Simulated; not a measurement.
# He in [He]: an all-electron calculation

Aim: the levels, the sizes of the orbitals and the parts of the energy of neutral helium.

Method: Dirac Kohn-Sham, XLYP, spin-unpolarised, spherical densities, finite nucleus. Code: a radial shooting solver on a logarithmic mesh, Libxc functionals.

### 1 What is computed

```
element            : helium (Z = 2)
charge             : 0
electrons          : 2
configuration      : [He]
nuclear rms radius : 1.6755 fm
```

Outer shells as boxes (Hund's rule):

He
```
1s [↑↓]
```

### 2 The run

Input:

```text
Z 2
configuration [He] 2s0 2p0
relativity Dirac
functional xlyp
spin unpolarised
j_filling average
nucleus finite rms 1.6755 fm
c 137.035999084
```

What does the calculation give?

**Answer**, as computed:

| quantity | value |
| --- | --- |
| total energy | -2.91413 hartree |
| exchange-correlation share of it | 36.72 % |
| −T/E | 0.9887 |
| highest occupied level | 1s1/2, -15.999 eV |
| most extended occupied level | 1s1/2, <r> = 0.945 bohr |
| radius at density 0.001 e/bohr³ | 2.56 bohr |
| maxima of the radial density | 1 |
| ionisation energy, NIST | 24.587 (exp.) eV |

What this shows: The radial density shows 1 maxima for 1 occupied principal shells. Minus the highest eigenvalue, 15.999 eV, is 65 % of the tabulated ionisation energy (24.587 eV); the potential of a semilocal functional falls off too fast, so its top eigenvalue is too shallow. 

**Sources of the measured values.**

From NIST: ionisation energy of He 24.5874 eV.

Time and hardware: the run behind this took 0.04 s of wall time on one thread (processor not recorded).
